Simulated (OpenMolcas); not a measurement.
# Re⁴⁺ among point charges: CASSCF and CASPT2 levels and susceptibility

How does a field of 4 point charges split the states of Re⁴⁺, and what χT follows?

Program: OpenMolcas 26.06. Level of theory: state-averaged CASSCF and CASPT2, spin-orbit coupling by RASSI with atomic mean-field integrals. These are calculated values, not measurements, unless marked.

## 1. The atom as given

| Property | Result |
| --- | --- |
| Species | Re⁴⁺ (rhenium, Z = 75, 71 electrons) |
| Basis | ANO-RCC-VTZP [8s7p5d3f2g1h], 104 functions |
| Scalar Hamiltonian | DKH2, point nucleus |
| Inactive shells | 1s 2s 2p 3s 3p 3d 4s 4p 4d 4f 5s 5p |
| Active space | 3 electrons in 5 orbitals (5d) |
| Some configurations of this space | 5d³ |
| Orbitals | optimised for each spin and parity, averaged over all roots |

The outer shells:

5d3
```
5d [↑ ][↑ ][↑ ][  ][  ]
```

The ion sits among 4 point charges of -1.5 e arranged as a square (D4h), 2.17 Å from the ion.

The work runs as a chain of OpenMolcas steps in one folder; each step below is one input file. Labels, J, g values, rates, χT and fits are worked out afterwards by a script from the matrices that RASSI stores. The input lists half of the charges; inversion (Group=XYZ) makes the rest.

## 2. One- and two-electron integrals

File a.inp:

```
&GATEWAY
Coord
1

Re 0.0 0.0 0.0
Basis=ANO-RCC-VTZP
Group=XYZ
NoMove
AngMom=0.0 0.0 0.0
AMFI
XField
2 Angstrom 0
2.170000 0.000000 0.000000 -1.500000
0.000000 2.170000 0.000000 -1.500000
&SEWARD
```

Started as:

```sh
$ OMP_NUM_THREADS=1 MOLCAS_MEM=1689 MOLCAS_PROJECT=a pymolcas a.inp > a.log
```

Output:

```text
Basis set label: RE.ANO-RCC...8S7P5D3F2G1H.

      Electronic valence basis set:
      ------------------
      Associated Effective Charge  75.000000 au
      Associated Actual Charge     75.000000 au
      Nuclear Model: Point charge

      Shell  nPrim  nBasis  Cartesian Spherical Contaminant
         s      24       8        X
         p      21       7        X
         d      15       5                 X
         f      11       3                 X
         g       4       2                 X
         h       2       1                 X
                  Relativistic Douglas-Kroll-Hess integrals:
                    - DKH order of Hamiltonian: 2
                    - DKH order of Properties : 0
                  Atomic mean-field integrals
```

## 3. Reference wave functions, quartets of even parity, 10 roots

File a.inp:

```
&RASSCF
FileOrb=start.orb
Symmetry=1
Spin=4
nActEl=3 0 0
Inactive=15 19
Ras2=5 0
CIRoot=10 10 1
SDav=10
CIMx=300
Iter=120 100
PrWF=0.3
OrbListing=Nothing
MaxOrb=0
>>> COPY $Project.JobIph JOB001
```

start.orb holds the contracted functions of the basis, ordered by shell, or the orbitals of the step before.

Output, cut to the lines that bear on the results:

```text
[...]
      Number of active orbitals                  5
[...]
      Spin quantum number                      1.5
[...]
      Active orbitals                            5   0
[...]
      Number of CSFs                            10
      Number of root(s) required                10
[...]
      Convergence after 10 iterations
[...]
      Natural orbitals and occupation numbers for root  1
      sym 1:   0.065620   0.934380   1.000000   0.934380   0.065620
      Natural orbitals and occupation numbers for root  2
      sym 1:   0.912149   0.912149   1.000000   0.087851   0.087851
      Natural orbitals and occupation numbers for root  3
      sym 1:   0.912149   0.087851   0.087851   0.912149   1.000000
::    RASSCF root number  1 Total energy: -16679.26625149
::    RASSCF root number  2 Total energy: -16679.25636379
::    RASSCF root number  3 Total energy: -16679.25636379
[...]
::    RASSCF root number  7 Total energy: -16679.21753908
::    RASSCF root number  8 Total energy: -16679.17187714
::    RASSCF root number  9 Total energy: -16679.13130363
::    RASSCF root number 10 Total energy: -16679.13130363
```

## 4. Reference wave functions, doublets of even parity, 40 roots

File a.inp:

```
&RASSCF
FileOrb=start.orb
Symmetry=1
Spin=2
nActEl=3 0 0
Inactive=15 19
Ras2=5 0
CIRoot=40 40 1
SDav=40
CIMx=300
Iter=120 100
PrWF=0.3
OrbListing=Nothing
MaxOrb=0
>>> COPY $Project.JobIph JOB002
```

Output, cut to the lines that bear on the results:

```text
[...]
      Number of active orbitals                  5
[...]
      Spin quantum number                      0.5
[...]
      Active orbitals                            5   0
[...]
      Number of CSFs                            40
      Number of root(s) required                40
[...]
      Convergence after  7 iterations
[...]
      Natural orbitals and occupation numbers for root  1
      sym 1:   0.098222   0.975797   0.042326   0.975797   0.907858
      Natural orbitals and occupation numbers for root  2
      sym 1:   0.188226   0.916685   0.024415   0.810994   1.059679
      Natural orbitals and occupation numbers for root  3
      sym 1:   0.188226   0.810994   1.059679   0.916685   0.024415
::    RASSCF root number  1 Total energy: -16679.20380028
::    RASSCF root number  2 Total energy: -16679.20218573
::    RASSCF root number  3 Total energy: -16679.20218573
[...]
::    RASSCF root number 27 Total energy: -16679.09625427
::    RASSCF root number 28 Total energy: -16679.09625427
::    RASSCF root number 29 Total energy: -16679.09364342
::    RASSCF root number 30 Total energy: -16679.08404683
```

## 5. RASSI: spin-orbit coupling between the states

File a.inp:

```
&RASSI
NrOfJobIphs=2 10 40
1 2 3 4 5 6 7 8 9 10
1 2 3 4 5 6 7 8 9 10 11 12 13 14 15 16 17 18 19 20 21 22 23 24 25 26 27
28 29 30 31 32 33 34 35 36 37 38 39 40
IphNames
JOB001
JOB002
EJob
SpinOrbit
DIPRint=1.0
SOCoupling=1000.0
Subsets=2
Property=9
'ANGMOM' 1 'ANGMOM' 2 'ANGMOM' 3 'MLTPL  1' 1 'MLTPL  1' 2 'MLTPL  1' 3
'AMFI' 1 'AMFI' 2 'AMFI' 3
SOProperty=3
'ANGMOM' 1 'ANGMOM' 2 'ANGMOM' 3
```

Started as:

```sh
$ OMP_NUM_THREADS=1 MOLCAS_MEM=1689 MOLCAS_PROJECT=a pymolcas a.inp > a.log
```

Output:

```text
SPIN-FREE ENERGIES:
  (Shifted by EMIN (a.u.) =     -16679.2662514862)

 SF State       Relative EMIN(au)   Rel lowest level(eV)    D:o, cm**(-1)      L_eff

     1             0.0000000000        0.0000000000              0.0000         2.1
     2             0.0098876960        0.2690579153           2170.0984         2.9
     3             0.0098876960        0.2690579153           2170.0984         2.9
     4             0.0216169839        0.5882280985           4744.3796         3.0
     5             0.0400758022        1.0905181340           8795.6219         2.8
     6             0.0400758022        1.0905181340           8795.6219         2.8
     7             0.0487124060        1.3255320942          10691.1373         3.0
    11             0.0624512032        1.6993838109          13706.4548         4.7
    12             0.0640657590        1.7433181135          14060.8088         4.6
    13             0.0640657590        1.7433181135          14060.8088         4.6
    14             0.0650894996        1.7711755130          14285.4939         3.2
    15             0.0673644556        1.8330802197          14784.7891         3.7
    16             0.0691423481        1.8814591394          15174.9914         3.0
    17             0.0691423481        1.8814591394          15174.9914         3.0
    18             0.0725396046        1.9739031980          15920.6030         4.6
    19             0.0768853811        2.0921578023          16874.3907         3.9
    20             0.0825120613        2.2452675694          18109.3042         3.8
    21             0.0825120613        2.2452675694          18109.3042         3.8
    22             0.0887442248        2.4148533773          19477.1060         3.4
    23             0.0887442248        2.4148533773          19477.1060         3.4
    24             0.0928494398        2.5265619693          20378.0966         4.1
     8             0.0943743510        2.5680569171          20712.7759         2.3
    25             0.0952608183        2.5921789217          20907.3330         3.7
    26             0.0955881891        2.6010871338          20979.1826         3.8
    27             0.1058588314        2.8805655493          23233.3280         3.4
    28             0.1177028786        3.2028584921          25832.7959         4.4
    29             0.1177028786        3.2028584921          25832.7959         4.4
    30             0.1235840776        3.3628940699          27123.5699         2.0
    31             0.1241760283        3.3790018684          27253.4880         3.2
    32             0.1309184903        3.5624736060          28733.2874         3.6
    33             0.1324756561        3.6048462460          29075.0458         2.9
    34             0.1324756561        3.6048462460          29075.0458         2.9
    10             0.1349478531        3.6721181549          29617.6303         1.4
     9             0.1349478531        3.6721181549          29617.6303         1.4
    35             0.1489309251        4.0526169266          32686.5599         4.8
    36             0.1537908061        4.1848610254          33753.1805         3.8
    37             0.1699972156        4.6258598944          37310.0762         4.6
    38             0.1699972156        4.6258598944          37310.0762         4.6
    39             0.1726080682        4.6969048130          37883.0921         3.1
    40             0.1822046519        4.9580411598          39989.2988         3.2
Eigenvalues of complex Hamiltonian:
   -----------------------------------
  (Shifted by EMIN (a.u.) =     -16679.2662514862)

 SO State       Relative EMIN(au)   Rel lowest level(eV)    D:o, cm**(-1)     J-value

     1            -0.0290484504        0.0000000000              0.0000         1.0
     2            -0.0290484504        0.0000000000              0.0000         1.0
     3            -0.0192700938        0.2660826375           2146.1012         1.5
     4            -0.0192700938        0.2660826375           2146.1012         1.5
     5            -0.0139998220        0.4094940401           3302.7922         1.9
     6            -0.0139998220        0.4094940401           3302.7922         1.9
     7            -0.0045302238        0.6671749350           5381.1288         1.8
     8            -0.0045302238        0.6671749350           5381.1288         1.8
     9             0.0006090696        0.8070222327           6509.0733         2.2
    10             0.0006090696        0.8070222327           6509.0733         2.2
    11             0.0115321735        1.1042550324           8906.4175         2.8
    12             0.0115321735        1.1042550324           8906.4175         2.8
    13             0.0148757537        1.1952384847           9640.2485         2.7
    14             0.0148757537        1.1952384847           9640.2485         2.7
    15             0.0154838520        1.2117856808           9773.7107         2.9
    16             0.0154838520        1.2117856808           9773.7107         2.9
    17             0.0256836287        1.4893357450          12012.3029         2.5
    18             0.0256836287        1.4893357450          12012.3029         2.5
    19             0.0299825910        1.6063164685          12955.8161         3.2
    20             0.0299825910        1.6063164685          12955.8161         3.2
    21             0.0345631680        1.7309603182          13961.1365         3.5
    22             0.0345631680        1.7309603182          13961.1365         3.5
    23             0.0400394617        1.8799778625          15163.0441         2.1
    24             0.0400394617        1.8799778625          15163.0441         2.1
    25             0.0418876368        1.9302692685          15568.6716         3.6
    26             0.0418876368        1.9302692685          15568.6716         3.6
    27             0.0463147124        2.0507361319          16540.3024         3.6
    28             0.0463147124        2.0507361319          16540.3024         3.6
    29             0.0486617395        2.1146019939          17055.4153         3.2
    30             0.0486617395        2.1146019939          17055.4153         3.2
    31             0.0512513354        2.1850684863          17623.7659         2.1
    32             0.0512513354        2.1850684863          17623.7659         2.1
    33             0.0587597071        2.3893816892          19271.6630         3.7
    34             0.0587597071        2.3893816892          19271.6630         3.7
    35             0.0644240021        2.5435150082          20514.8321         3.3
    36             0.0644240021        2.5435150082          20514.8321         3.3
    37             0.0664450478        2.5985104641          20958.4003         3.1
    38             0.0664450478        2.5985104641          20958.4003         3.1
    39             0.0667992797        2.6081496058          21036.1452         3.1
    40             0.0667992797        2.6081496058          21036.1452         3.1
    41             0.0718378307        2.7452555623          22141.9794         4.1
Weights of the five most important spin-orbit-free states for each spin-orbit state.

 SO State  Total energy (au)           Spin-free states, spin, and weights
 -------------------------------------------------------------------------------------------------------
    1        -0.029048       3 1.5  0.2778    2 1.5  0.2778    1 1.5  0.1087    4 1.5  0.0996   14 0.5  0.0429
    2        -0.029048       3 1.5  0.2778    2 1.5  0.2778    1 1.5  0.1087    4 1.5  0.0996   14 0.5  0.0429
    3        -0.019270       1 1.5  0.5161    4 1.5  0.0813    2 1.5  0.0796    3 1.5  0.0796    5 1.5  0.0702
    4        -0.019270       1 1.5  0.5161    4 1.5  0.0813    2 1.5  0.0796    3 1.5  0.0796    5 1.5  0.0702
    5        -0.014000       1 1.5  0.5315    3 1.5  0.1776    2 1.5  0.1776    5 1.5  0.0232    6 1.5  0.0232
    6        -0.014000       1 1.5  0.5315    3 1.5  0.1776    2 1.5  0.1776    5 1.5  0.0232    6 1.5  0.0232
    7        -0.004530       2 1.5  0.3142    3 1.5  0.3142    1 1.5  0.1235    4 1.5  0.0910    6 1.5  0.0360
    8        -0.004530       2 1.5  0.3142    3 1.5  0.3142    1 1.5  0.1235    4 1.5  0.0910    6 1.5  0.0360
    9         0.000609       4 1.5  0.4165    1 1.5  0.2065    3 1.5  0.0970    2 1.5  0.0970    7 1.5  0.0859
   10         0.000609       4 1.5  0.4165    1 1.5  0.2065    3 1.5  0.0970    2 1.5  0.0970    7 1.5  0.0859
   11         0.011532       3 1.5  0.2676    2 1.5  0.2676    1 1.5  0.1199    6 1.5  0.0851    5 1.5  0.0851
   12         0.011532       3 1.5  0.2676    2 1.5  0.2676    1 1.5  0.1199    6 1.5  0.0851    5 1.5  0.0851
```

These steps: 9.6 s of run time, 1 thread of Intel Xeon 6975P-C (Granite Rapids), shared host.

Spin-free states, with their symmetry labels:

```tsv
state	degeneracy	E (cm-1)	free-ion L (%)
4A2	1	0	P (55)
4E	2	2170	F (95)
4B1	1	4744	F (100)
4E	2	8796	F (90)
4B2	1	10691	F (100)
2A2	1	13706	H (85)
2E	2	14061	H (78)
2B2	1	14285	G (47)
2B1	1	14785	F (28)
2E	2	15175	G (44)
2B2	1	15921	H (75)
2A1	1	16874	G (88)
2E	2	18109	G (79)
2E	2	19477	G (34)
2B1	1	20378	G (67)
4A2	1	20713	F (55)
2A2	1	20907	G (65)
2A1	1	20979	G (80)
2B1	1	23233	D (58)
2E	2	25833	H (65)
2A2	1	27124	P (77)
2B2	1	27253	D (52)
2A1	1	28733	D (53)
2E	2	29075	D (40)
```

With spin-orbit coupling:

```json
{"E (cm-1)": "0.0", "Degeneracy": "2", "Label": "E3/2", "2S+1": "4", "g": "0.67 0.67 1.07"}
{"E (cm-1)": "2146", "Degeneracy": "2", "Label": "E1/2", "2S+1": "4", "g": "0.76 0.76 1.10"}
{"E (cm-1)": "3303", "Degeneracy": "2", "Label": "E3/2", "2S+1": "4", "g": "0.54 0.54 3.49"}
{"E (cm-1)": "5381", "Degeneracy": "2", "Label": "E3/2", "2S+1": "4", "g": "1.06 1.06 2.38"}
{"E (cm-1)": "6509", "Degeneracy": "2", "Label": "E1/2", "2S+1": "4", "g": "1.31 1.94 1.94"}
{"E (cm-1)": "8906", "Degeneracy": "2", "Label": "E1/2", "2S+1": "4", "g": "2.07 2.07 3.89"}
{"E (cm-1)": "9640", "Degeneracy": "2", "Label": "E1/2", "2S+1": "4", "g": "2.28 2.28 4.30"}
{"E (cm-1)": "9774", "Degeneracy": "2", "Label": "E3/2", "2S+1": "4", "g": "0.49 3.40 3.40"}
{"E (cm-1)": "12012", "Degeneracy": "2", "Label": "E3/2", "2S+1": "4", "g": "1.00 1.00 3.30"}
{"E (cm-1)": "12956", "Degeneracy": "2", "Label": "E1/2", "2S+1": "4", "g": "1.28 1.28 2.37"}
{"E (cm-1)": "13961", "Degeneracy": "2", "Label": "E3/2", "2S+1": "4", "g": "0.26 1.30 1.30"}
{"E (cm-1)": "15163", "Degeneracy": "2", "Label": "E1/2", "2S+1": "4", "g": "0.78 0.78 9.59"}
{"E (cm-1)": "15569", "Degeneracy": "2", "Label": "E3/2", "2S+1": "2", "g": "2.22 2.22 4.42"}
{"E (cm-1)": "16540", "Degeneracy": "2", "Label": "E1/2", "2S+1": "2", "g": "1.71 2.82 2.82"}
{"E (cm-1)": "17055", "Degeneracy": "2", "Label": "E1/2", "2S+1": "4", "g": "1.31 1.31 5.08"}
{"E (cm-1)": "17624", "Degeneracy": "2", "Label": "E3/2", "2S+1": "2", "g": "0.27 0.27 2.59"}
{"E (cm-1)": "19272", "Degeneracy": "2", "Label": "E3/2", "2S+1": "2", "g": "1.69 1.69 1.92"}
{"E (cm-1)": "20515", "Degeneracy": "2", "Label": "E1/2", "2S+1": "2", "g": "0.27 2.70 2.70"}
{"E (cm-1)": "20958", "Degeneracy": "2", "Label": "E3/2", "2S+1": "2", "g": "1.12 1.22 1.22"}
{"E (cm-1)": "21036", "Degeneracy": "2", "Label": "E3/2", "2S+1": "2", "g": "0.55 0.55 3.04"}
{"E (cm-1)": "22142", "Degeneracy": "2", "Label": "E1/2", "2S+1": "2", "g": "0.61 2.88 2.88"}
{"E (cm-1)": "22717", "Degeneracy": "2", "Label": "E1/2", "2S+1": "2", "g": "0.99 1.10 1.10"}
{"E (cm-1)": "23231", "Degeneracy": "2", "Label": "E1/2", "2S+1": "2", "g": "0.31 1.23 1.23"}
{"E (cm-1)": "23469", "Degeneracy": "2", "Label": "E3/2", "2S+1": "2", "g": "1.33 3.67 3.67"}
```

The table of states holds 24 of 37 computed; the rest, higher up, is left out. Principal g values are given for doublets only; a zero marks a field direction without first-order Zeeman splitting.

Powder χT (cm³ K/mol): 0.06 at 2 K, 0.06 at 5 K, 0.07 at 10 K, 0.07 at 20 K, 0.07 at 50 K, 0.08 at 100 K, 0.09 at 150 K, 0.09 at 200 K, 0.10 at 250 K, 0.11 at 300 K.

Orbitals of the lowest block (energies include the constant potential of the surroundings):

```tsv
shell	space	energy (hartree)	mean occupation	⟨r²⟩ (bohr²)
1s	inactive	-2643.1262	2.000	0.000416
2s	inactive	-464.0295	2.000	0.00679
2p	inactive	-406.6778	6.000	0.00563
3s	inactive	-109.9294	2.000	0.0443
3p	inactive	-92.6022	6.000	0.0450
3d	inactive	-72.0989	10.000	0.0377
4s	inactive	-24.3200	2.000	0.220
4p	inactive	-18.5016	6.000	0.248
4d	inactive	-10.8912	10.000	0.290
4f	inactive	-2.4186	14.000	0.401
5s	inactive	-3.8685	2.000	1.22
5p	inactive	-2.2546	6.000	1.59
5d	RAS2		3.000	2.98
```

## 6. CASPT2: IPEA 0.25, imaginary shift 0.1 (closed shells correlated: 5s 5p)

File a.inp:

```
>>> COPY JOB001 $Project.JobIph
&CASPT2
Multistate=10 1 2 3 4 5 6 7 8 9 10
NoMult
Frozen=14 16
IPEA=0.25
Imaginary=0.1
MaxIter=60
WThr=0.0 0.3 0.05
PrWF=0.5
NoMix
>>> COPY JOB002 $Project.JobIph
&CASPT2
Multistate=40 1 2 3 4 5 6 7 8 9 10 11 12 13 14 15 16 17 18 19 20 21 22
23 24 25 26 27 28 29 30 31 32 33 34 35 36 37 38 39 40
NoMult
Frozen=14 16
IPEA=0.25
Imaginary=0.1
MaxIter=60
WThr=0.0 0.3 0.05
PrWF=0.5
NoMix
```

Output, cut to the lines that bear on the results:

```text
[...]
      Active orbitals                            5   0
[...]
      E2 (Variational):          -0.2509266862
      Total energy:          -16679.5171781724
[...]
::    CASPT2 Root  1     Total energy: -16679.51717817
::    CASPT2 Root  2     Total energy: -16679.50357862
[...]
::    CASPT2 Root 27     Total energy: -16679.35484023
::    CASPT2 Root 28     Total energy: -16679.35484022
::    CASPT2 Root 29     Total energy: -16679.36120272
::    CASPT2 Root 30     Total energy: -16679.34899989
```

This run: 13 s of run time, 1 thread of Intel Xeon 6975P-C (Granite Rapids), shared host.

SS-CASPT2: lowest energy less the reference's lowest, -0.2509 hartree; reference weights 0.951 to 0.963.

Spin-free states, with their symmetry labels:

```tsv
state	degeneracy	E (cm-1)	free-ion L (%)
4A2	1	0	P (55)
4E	2	2985	F (95)
4B1	1	5976	F (100)
4E	2	9477	F (90)
4B2	1	11933	F (100)
2A2	1	12167	H (85)
2E	2	12353	H (78)
2B2	1	12437	G (47)
2B1	1	12963	F (28)
2E	2	13142	G (44)
2B2	1	14186	H (75)
2A1	1	15033	G (88)
2E	2	16579	G (79)
2E	2	17055	G (34)
2B1	1	18761	G (67)
2A2	1	19583	G (65)
2A1	1	19812	G (80)
4A2	1	20804	F (55)
2B1	1	21033	D (58)
2E	2	24363	H (65)
2A2	1	24515	P (77)
2B2	1	25496	D (52)
2E	2	25867	D (40)
2A1	1	26657	D (53)
```

With spin-orbit coupling:

| E (cm-1) | Degeneracy | Label | 2S+1 | g |
| --- | --- | --- | --- | --- |
| 0 | 2 | E3/2 | 4 | 0.46 0.46 1.68 |
| 2100 | 2 | E1/2 | 4 | 1.00 1.00 1.30 |
| 3260 | 2 | E3/2 | 4 | 0.03 0.03 3.38 |
| 5730 | 2 | E3/2 | 4 | 1.30 1.30 2.86 |
| 6960 | 2 | E1/2 | 4 | 1.51 1.82 1.82 |
| 8990 | 2 | E1/2 | 4 | 1.43 1.43 4.17 |
| 9890 | 2 | E1/2 | 4 | 1.83 1.83 4.18 |
| 10120 | 2 | E3/2 | 4 | 0.54 3.31 3.31 |
| 12250 | 2 | E3/2 | 4 | 0.49 0.49 1.96 |
| 12400 | 2 | E1/2 | 2 | 1.80 1.80 1.95 |
| 13140 | 2 | E3/2 | 2 | 0.13 1.00 1.00 |
| 14600 | 2 | E3/2 | 2 | 0.55 0.55 4.21 |
| 15110 | 2 | E1/2 | 4 | 1.37 1.37 7.35 |
| 15790 | 2 | E1/2 | 4 | 1.09 2.91 2.91 |
| 16000 | 2 | E3/2 | 2 | 0.20 0.20 1.88 |
| 16860 | 2 | E1/2 | 4 | 0.60 0.60 5.20 |
| 18320 | 2 | E3/2 | 2 | 1.15 3.22 3.22 |
| 19300 | 2 | E1/2 | 2 | 0.82 1.91 1.91 |
| 19610 | 2 | E3/2 | 2 | 0.89 1.98 1.98 |
| 20300 | 2 | E3/2 | 4 | 2.18 3.81 3.81 |
| 20390 | 2 | E1/2 | 2 | 0.82 4.75 4.75 |
| 21230 | 2 | E1/2 | 2 | 0.25 0.25 1.31 |
| 21620 | 2 | E3/2 | 2 | 0.67 4.08 4.08 |
| 21760 | 2 | E1/2 | 2 | 0.88 1.20 1.20 |

Powder χT (cm³ K/mol): 0.10 at 2 K, 0.10 at 5 K, 0.10 at 10 K, 0.11 at 20 K, 0.11 at 50 K, 0.12 at 100 K, 0.13 at 150 K, 0.14 at 200 K, 0.14 at 250 K, 0.15 at 300 K.

## 7. The methods side by side

A. CASSCF
B. SS-CASPT2, IPEA 0.25, imaginary shift 0.1 (closed shells correlated: 5s 5p)

```tsv
method	ground state	first state of that spin (cm-1)	first gap with spin-orbit (cm-1)	χT at 300 K
A	4A2	4E 2170	2146.1	0.11
B	4A2	4E 2985	2099.9	0.15
```

(Continued in part 2 of 2.)
